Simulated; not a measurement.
# RbMnSe2 (I-4m2): convergence with wavefunction cutoff

Aim: find how far wavefunction cutoff must go before the results for RbMnSe2 settle, at r2SCAN. This setting moves, with any that are tied to it; all else stays.

Program: an electronic-structure code. These are calculated values, not measurements. Logs are shortened: lines on timing, memory, paths and dates and some standing lists are left out, and cuts for length are marked.

### 1 The structure

The structure is tetragonal, space group I-4m2 (No. 119). The conventional cell has a = 4.044 Å, b = 4.044 Å, c = 14.134 Å, α = 90.00°, β = 90.00°, γ = 90.00°. Rb (site symmetry -4m2) has 8 Se at 3.58 Å and 4 Rb at 4.04 Å and 4 Mn at 4.07 Å as nearest neighbours. Se (site symmetry 2mm) has 2 Mn at 2.45 Å as nearest neighbours. Mn (site symmetry -4m2) is surrounded by 4 Se at 2.45 Å.

The cell comes from a database or a generator and needn't be the stable form of this composition.

### 2 With wavefunction cutoff 200 eV

input.yaml reads:

```yaml
crystal:
  lattice:
    - [-2.021789, 2.021789, 7.067076]
    - [2.021789, -2.021789, 7.067076]
    - [2.021789, 2.021789, -7.067076]
  atoms:
    - { symbol: Rb, position: [0.0, 0.0, 0.0] }
    - { symbol: Se, position: [0.347421, 0.347421, 0.0] }
    - { symbol: Se, position: [0.652579, 0.652579, 0.0] }
    - { symbol: Mn, position: [0.25, 0.75, 0.5], spin: 4.0 }
hamiltonian:
  xc: r2scan
  pseudopotentials: { kind: paw }
magnetization:
  spin_polarized: true
kpoints:
  mp_grid: { grid: [8, 8, 8] }
scf:
  occupations: { method: fermi_dirac, width: 0.05 }
output:
  forces: true
  stress: true
  eigenvalues: true
basis:
  ecutwfc: "200 eV"
```

Potentials or basis: built-in PAW.

Run with:

```bash
> dft run input.yaml --threads 2 --pin off --max-ram 5632MiB --backend cpu --events-out ev --progress --plain --runs-dir out
```

Output:

```text
Warning: basis.ecutwfc = 200 eV is below the records' recommended 500 eV, and the density's cutoff is lower with it unless basis.ecutrho_ratio is high enough to keep the records' density cutoff: compare with a run at a higher cutoff
Warning: RAYON_NUM_THREADS=2 ignored (pool sized by the plan → 2); use --threads N
basis.fft_grid_basis auto: the FFT boxes are laid along the combinations [[1, 0, 1], [0, 1, 1], [0, 0, 1]] of the cell's own vectors, 4.044, 4.044 and 7.624 Å long. The dense box has 20×20×36 points. Along the cell's own vectors, as sized, it would have 36×36×36, 3.24 times as many. Of the 8 symmetry operations that the crystal satisfies within crystal.symmetry.tolerance (time reversal apart; of a slab, those that keep its plane) the dense box along the cell's own vectors carries 8, and the one as laid loses 6 of those. basis.fft_grid_basis: typed keeps the cell's own vectors: state it where this run's energies or levels are differenced outside the engine with another run's, or held beside a run that keeps those vectors.
Engine: dft, aarch64-unknown-linux-gnu
Pseudopotentials: kind: paw
Pseudopotential: Rb, paw, valence charge 9, recommended cutoff 500 eV (meta_gga), Rb.paw
Pseudopotential: Se, paw, valence charge 16, recommended cutoff 500 eV (meta_gga), Se.paw
Pseudopotential: Mn, paw, valence charge 15, recommended cutoff 500 eV (meta_gga), Mn.paw
Functional definition: r2SCAN
  parameter k0 = 0.174
  parameter k1 = 0.065
  parameter a1 = 4.9479
  exchange = r2scan_x(k0 = k0, k1 = k1, a1 = a1)
  correlation = r2scan_c
Crystal: 4 atoms, lattice volume = 115.550 Å³
Basis set: ecut = 200 eV, 749 PW (Γ), FFT grids on a1+a3, a2+a3, a3, exchange–correlation on 80×80×144 points (64 copies of the dense FFT grid, shifted against one another)
Bands: 36, of which v1, the nominal top of the filled ones, is band 28 counted from 1 (27 counted from 0)
Symmetry: 8 space group operations
Space group: I-4m2 (ITA 119), of the structure as read, at distance tolerance 4.9e-5 Å
Magnetic group: BNS 119.315 (UNI 975), of the structure as read, at distance tolerance 4.9e-5 Å
k-points: 59 of 512 (time reversal used)
Non-local potential: Rb, projectors of the file, l = 0: 3, l = 1: 2, l = 2: 2
Non-local potential: Se, projectors of the file, l = 0: 2, l = 1: 2, l = 2: 3, l = 3: 1
Non-local potential: Mn, projectors of the file, l = 0: 3, l = 1: 2, l = 2: 3, l = 3: 1
PAW form: soft (Blöchl's): semilocal exchange-correlation on the pseudo side does not see the compensation charge
PAW frozen core: Rb, regenerated for the run's functional (the file was generated under x = pbe(κ = 0.804, μ = 0.2195149727645171), c = pbe(β = 0.06672455060314922))
PAW frozen core: Se, regenerated for the run's functional (the file was generated under x = pbe(κ = 0.804, μ = 0.2195149727645171), c = pbe(β = 0.06672455060314922))
PAW frozen core: Mn, regenerated for the run's functional (the file was generated under x = pbe(κ = 0.804, μ = 0.2195149727645171), c = pbe(β = 0.06672455060314922))
PAW one-centre angular grid: Rb, 302 points (default); XC on 160 Gauss nodes
PAW one-centre angular grid: Se, 590 points (default); XC on 160 Gauss nodes
PAW one-centre angular grid: Mn, 590 points (default); XC on 160 Gauss nodes
Initial density: superposition of atomic densities (chi_scale 0.1, normalization cell, long waves kept (reshape's long-wave potential 0.07 eV rms))
Starting moments: Σ|m| = 4 μB on 1 of 4 sites
Initial wavefunctions: pseudopotential atomic-orbital guess
[... 24 lines left out ...]
SCF iter  20: F=-18127.118323 eV  HF=-18127.118323 eV  |F-HF|=4.65e-9  |Δ(HF+E_count)|=   2.28e-8  Δρ=1.18e-6 (↑7.19e-7 ↓1.18e-6)  dr2=5.16e-9  dr2_τ=2.88e-11  dr2_m=3.26e-10  M=4.000 μB ∫|m|=4.861 μB  ethr=3.78e-11  ⟨swp⟩=7.5  Hψ=16571  notcnv=0
SCF 1 converged in 20 iterations: F = -18127.118323 eV  dr2 = 5.16e-9
this state was not tested for a lower state beside it, because the mixer in use, unlike msr1, does not test its closes by its own steps (another_mixer; see scf.mixing.algorithm and scf.lower_state_search)
SCF converged after 20 iterations
Magnetization: 4.0000 μB (30.0000 up, 26.0000 down)
Absolute magnetization: 4.8407 μB (∫|ρ↑−ρ↓|, with the PAW one-centre terms)
Spin contamination: 0.4729 ħ² per cell (⟨S²⟩ above its minimum at these occupations)
Per-site moments (μB) at R_I (Å): [(0.00903249263154062, 1.477307362884227), (-0.14107828056205793, 1.009037604565601), (-0.14107828056205843, 1.009037604565601), (4.065783330211321, 1.009037604565601)]
Free energy (F): -18127.118323 eV
Harris-Foulkes:  -18127.118323 eV  (|F-HF|=4.65e-9)
Internal energy: -18127.103499 eV  (E = F + TS)
E sigma→0 (E₀):  -18127.110911 eV
Entropy (-TS):   -0.014824 eV (-3.706 meV/atom)
Fermi energy:    5.848224 eV
--- Per-component energies (eV) ---
  E_band       = -1366.746246
  E_kinetic    = 759.345454
  E_local      = -9274.339964  (includes V_loc(G=0)·N_el)
  E_nonlocal   = -690.193164
  E_hartree    = 4237.938055
  E_xc         = -433.142855
  E_vxc        = -526.966688  (∫ρ·V_xc dr)
  E_paw        = -7885.157812  (= ΣΔE_a)
  E_vpaw       = -140.524539  (= ΣTr[D̂ρ^β])
  E_aug_tail   = -0.041521  (compensation charges beyond the density's cutoff)
  E_vtau       = 30.097249  (kinetic-family band-sum trace: ∫τ·v_τ [+ j·A + Jᵃ·Aᵃ] dr)
  E_ewald      = -4837.552181
  E_core_change = -3.959511  (= ΣΔE_core)
  E_smearing   = -0.014824  (= −TS)
  E_closure    = -0.000000  (closes the sum)
  Σ components = -18127.118323   (vs F -18127.118323, Δ=0.00e0)
--- Forces (eV/Å), atoms counted from 1 ---
  atom   1  Rb    -0.00000000    -0.00000000    -0.00000000
  atom   2  Se    -0.00000000     0.00000000     0.48023738
  atom   3  Se     0.00000000     0.00000000    -0.48023738
  atom   4  Mn    -0.00000000    -0.00000000     0.00000000
  max |Σ_I F_I| component: 3.47e-18 eV/Å
--- Stress (GPa, compression-positive) ---
        0.703418       0.000000      -0.000000
        0.000000       0.703418       0.000000
       -0.000000       0.000000       1.008658
  P = ⅓ Tr σ = 0.8052 GPa (8.052 kbar)
--- Band table (eV; the first three rows and the last of 118) ---
  k-point 0 ↑: bands = ["-81.0045", "-48.0910", "-48.0910", "-48.0801", "-44.7816", "-44.7788", "-44.7680", "-44.7411", "-44.7181", "-44.7181", "-44.7101", "-44.6973", "-44.6352", "-44.6352", "-21.5665", "-7.0094", "-6.5686", "-4.9935", "-4.9935", "-4.9025", "1.7464", "1.9567", "1.9567", "2.0045", "2.5995", "3.4157", "4.8257", "4.8257", "6.3783", "6.5711", "6.5711", "9.0180", "10.3078", "11.2914", "11.7541", "12.5452"]
  k-point 1 ↑: bands = ["-80.9915", "-48.1013", "-48.0413", "-48.0346", "-44.7420", "-44.7350", "-44.7346", "-44.7146", "-44.7093", "-44.6966", "-44.6732", "-44.6694", "-44.6694", "-44.6487", "-21.5573", "-6.9354", "-6.4987", "-5.0424", "-5.0108", "-4.9497", "1.8635", "1.9160", "1.9317", "2.2596", "2.6753", "3.4099", "4.5749", "4.6094", "5.9973", "6.1322", "6.3343", "10.0134", "11.0845", "11.8269", "12.0360", "13.2342"]
  k-point 2 ↑: bands = ["-80.9925", "-48.1148", "-48.0468", "-48.0368", "-44.7477", "-44.7439", "-44.7393", "-44.7233", "-44.7181", "-44.7018", "-44.6847", "-44.6803", "-44.6621", "-44.6591", "-21.5399", "-6.7303", "-6.3578", "-5.1650", "-5.0774", "-5.0365", "1.6252", "1.9904", "2.2003", "2.4621", "2.4885", "3.1627", "4.0666", "4.3071", "5.4044", "5.4228", "6.0530", "11.0877", "12.1575", "12.3424", "12.6908", "12.7628"]
  k-point 58 ↓: bands = ["-75.3550", "-44.8091", "-44.7836", "-44.7452", "-44.7389", "-44.7389", "-44.7317", "-44.7207", "-44.7123", "-44.7123", "-44.6792", "-42.4136", "-42.4136", "-42.4130", "-21.5606", "-7.2661", "-6.6505", "-4.9852", "-4.9852", "-4.9605", "3.2035", "3.4430", "3.6814", "3.6814", "5.0595", "5.0595", "8.0125", "8.0929", "8.2249", "9.3078", "9.3078", "10.6731", "10.9364", "11.4923", "11.8802", "14.1045"]
```

Run time: 52 s. Hardware: 2 threads of Arm Neoverse N1, shared host; peak memory 0.46 GiB.

Results:

```
Free energy            : -18127.1183 eV
Pressure               : 0.8 GPa
Largest force          : 0.480 eV/Å
Band gap on the k mesh : none (metal or under the smearing width)
Net moment             : 4.00 μB per cell
Absolute moment        : 4.84 μB per cell
Site moments           : Rb +0.01; Se -0.14; Mn +4.07 μB
```

### 3 With wavefunction cutoff 250 eV

input.yaml: that of step 2 with these lines changed.

```diff
@@ -24,2 +24,2 @@
 basis:
-  ecutwfc: "200 eV"
+  ecutwfc: "250 eV"
```

Potentials or basis: built-in PAW.

Run with:

```bash
> dft run input.yaml --threads 2 --pin off --max-ram 5632MiB --backend cpu --events-out ev --progress --plain --runs-dir out
```

Run time: 67 s. Hardware: 2 threads of Arm Neoverse N1, shared host; peak memory 0.53 GiB.

What came out:

```
Free energy            : -18139.9975 eV
Pressure               : 0.1 GPa
Largest force          : 0.231 eV/Å
Band gap on the k mesh : none (metal or under the smearing width)
Net moment             : 4.00 μB per cell
Absolute moment        : 4.74 μB per cell
Site moments           : Rb +0.01; Se -0.13; Mn +3.96 μB
```

### 4 With wavefunction cutoff 300 eV

input.yaml: that of step 3 with these lines changed.

```diff
@@ -24,2 +24,2 @@
 basis:
-  ecutwfc: "250 eV"
+  ecutwfc: "300 eV"
```

Run with:

```bash
> dft run input.yaml --threads 2 --pin off --max-ram 5632MiB --backend cpu --events-out ev --progress --plain --runs-dir out
```

Run time: 84 s. Hardware: 2 threads of Arm Neoverse N1, shared host; peak memory 0.56 GiB.

What came out:

| Quantity | Value |
| --- | --- |
| Free energy | -18141.9394 eV |
| Pressure | -0.1 GPa |
| Largest force | 0.173 eV/Å |
| Band gap on the k mesh | none (metal or under the smearing width) |
| Net moment | 4.00 μB per cell |
| Absolute moment | 4.72 μB per cell |
| Site moments | Rb +0.01; Se -0.12; Mn +3.92 μB |

### 5 With wavefunction cutoff 350 eV

input.yaml: that of step 4 with these lines changed.

```diff
@@ -24,2 +24,2 @@
 basis:
-  ecutwfc: "300 eV"
+  ecutwfc: "350 eV"
```

Run with:

```bash
> dft run input.yaml --threads 2 --pin off --max-ram 5632MiB --backend cpu --events-out ev --progress --plain --runs-dir out
```

It took 99 s on 2 threads of Arm Neoverse N1, shared host; peak memory 0.62 GiB.

Results:

- Free energy: -18142.1293 eV
- Pressure: -0.1 GPa
- Largest force: 0.165 eV/Å
- Band gap on the k mesh: none (metal or under the smearing width)
- Net moment: 4.00 μB per cell
- Absolute moment: 4.71 μB per cell
- Site moments: Rb +0.01; Se -0.12; Mn +3.92 μB

### 6 With wavefunction cutoff 400 eV

input.yaml: that of step 5 with these lines changed.

```diff
@@ -24,2 +24,2 @@
 basis:
-  ecutwfc: "350 eV"
+  ecutwfc: "400 eV"
```

Potentials or basis: built-in PAW.

Run with:

```bash
> dft run input.yaml --threads 2 --pin off --max-ram 5632MiB --backend cpu --events-out ev --progress --plain --runs-dir out
```

Wall time 2.2 min (2 threads of Arm Neoverse N1, shared host); peak memory 0.7 GiB.

Results (log left out):

| Quantity | Value |
| --- | --- |
| Free energy | -18142.1415 eV |
| Pressure | -0.1 GPa |
| Largest force | 0.163 eV/Å |
| Band gap on the k mesh | none (metal or under the smearing width) |
| Net moment | 4.00 μB per cell |
| Absolute moment | 4.71 μB per cell |
| Site moments | Rb +0.01; Se -0.12; Mn +3.92 μB |

### 7 With wavefunction cutoff 450 eV

input.yaml: that of step 6 with these lines changed.

```diff
@@ -24,2 +24,2 @@
 basis:
-  ecutwfc: "400 eV"
+  ecutwfc: "450 eV"
```

Run with:

```bash
> dft run input.yaml --threads 2 --pin off --max-ram 5632MiB --backend cpu --events-out ev --progress --plain --runs-dir out
```

Run time: 2.8 min. Hardware: 2 threads of Arm Neoverse N1, shared host; peak memory 0.79 GiB.

Results (log left out):

```
Free energy            : -18142.1471 eV
Pressure               : -0.1 GPa
Largest force          : 0.163 eV/Å
Band gap on the k mesh : none (metal or under the smearing width)
Net moment             : 4.00 μB per cell
Absolute moment        : 4.71 μB per cell
Site moments           : Rb +0.01; Se -0.12; Mn +3.92 μB
```

### 8 With wavefunction cutoff 500 eV

input.yaml: that of step 7 with these lines changed.

```diff
@@ -24,2 +24,2 @@
 basis:
-  ecutwfc: "450 eV"
+  ecutwfc: "500 eV"
```

Run with:

```bash
> dft run input.yaml --threads 2 --pin off --max-ram 5632MiB --backend cpu --events-out ev --progress --plain --runs-dir out
```

It took 2.8 min on 2 threads of Arm Neoverse N1, shared host; peak memory 0.86 GiB.

The run converged. Its results:

| Item | Value |
| --- | --- |
| Free energy | -18142.1514 eV |
| Pressure | -0.1 GPa |
| Largest force | 0.163 eV/Å |
| Band gap on the k mesh | none (metal or under the smearing width) |
| Net moment | 4.00 μB per cell |
| Absolute moment | 4.71 μB per cell |
| Site moments | Rb +0.01; Se -0.12; Mn +3.92 μB |

### 9 With wavefunction cutoff 600 eV

input.yaml: that of step 8 with these lines changed.

```diff
@@ -24,2 +24,2 @@
 basis:
-  ecutwfc: "500 eV"
+  ecutwfc: "600 eV"
```

Potentials or basis: built-in PAW.

Run with:

```bash
> dft run input.yaml --threads 2 --pin off --max-ram 5632MiB --backend cpu --events-out ev --progress --plain --runs-dir out
```

Wall time 3.1 min (2 threads of Arm Neoverse N1, shared host); peak memory 1.1 GiB.

It converged, with:

```yaml
Free_energy: -18142.1550 eV
Pressure: -0.1 GPa
Largest_force: 0.164 eV/Å
Band_gap_on_the_k_mesh: none (metal or under the smearing width)
Net_moment: 4.00 μB per cell
Absolute_moment: 4.71 μB per cell
Site_moments: Rb +0.01; Se -0.12; Mn +3.92 μB
```

### 10 With wavefunction cutoff 800 eV

input.yaml: that of step 9 with these lines changed.

```diff
@@ -24,2 +24,2 @@
 basis:
-  ecutwfc: "600 eV"
+  ecutwfc: "800 eV"
```

Run with:

```bash
> dft run input.yaml --threads 2 --pin off --max-ram 5632MiB --backend cpu --events-out ev --progress --plain --runs-dir out
```

It took 4.8 min on 2 threads of Arm Neoverse N1, shared host; peak memory 1.5 GiB.

The run converged. Its results:

```yaml
Free_energy: -18142.1584 eV
Pressure: -0.1 GPa
Largest_force: 0.164 eV/Å
Band_gap_on_the_k_mesh: none (metal or under the smearing width)
Net_moment: 4.00 μB per cell
Absolute_moment: 4.71 μB per cell
Site_moments: Rb +0.01; Se -0.12; Mn +3.92 μB
```

### 11 Result

| wavefunction cutoff | energy less the tightest run, at zero smearing (meV/atom) | pressure (GPa) | largest force (eV/Å) | absolute moment (μB) | SCF cycles | CPU time (s) | peak memory (GiB) |
| --- | --- | --- | --- | --- | --- | --- | --- |
| 200 eV | 3760.07 | 0.81 | 0.480 | 4.84 | 20 | 100 | 0.46 |
| 250 eV | 540.26 | 0.12 | 0.231 | 4.74 | 18 | 130 | 0.53 |
| 300 eV | 54.75 | -0.09 | 0.173 | 4.72 | 18 | 160 | 0.56 |
| 350 eV | 7.29 | -0.12 | 0.165 | 4.71 | 19 | 190 | 0.62 |
| 400 eV | 4.23 | -0.13 | 0.163 | 4.71 | 18 | 260 | 0.7 |
| 450 eV | 2.85 | -0.13 | 0.163 | 4.71 | 19 | 320 | 0.79 |
| 500 eV | 1.75 | -0.13 | 0.163 | 4.71 | 18 | 330 | 0.86 |
| 600 eV | 0.85 | -0.13 | 0.164 | 4.71 | 18 | 370 | 1.1 |
| 800 eV | 0.00 | -0.13 | 0.164 | 4.71 | 18 | 560 | 1.5 |

Against the tightest run, the energy stays within 1 meV/atom from 600 eV on; the pressure stays within 0.1 GPa from 300 eV on; the largest force stays within 0.005 eV/Å from 350 eV on; the absolute moment stays within 0.02 μB from 300 eV on. The tightest run that finished is the yardstick and may itself not be fully converged.

Caveats: the magnetic or orbital state may not be the lowest; a cell with one magnetic atom can't hold antiferromagnetic order, which such compounds often take; semilocal functionals often make such compounds metallic where correlation or magnetic order opens a gap, which also shifts bond lengths; the PAW data sets come from PBE, with cores solved anew for the run's functional, which leaves a small shift of forces and pressure.
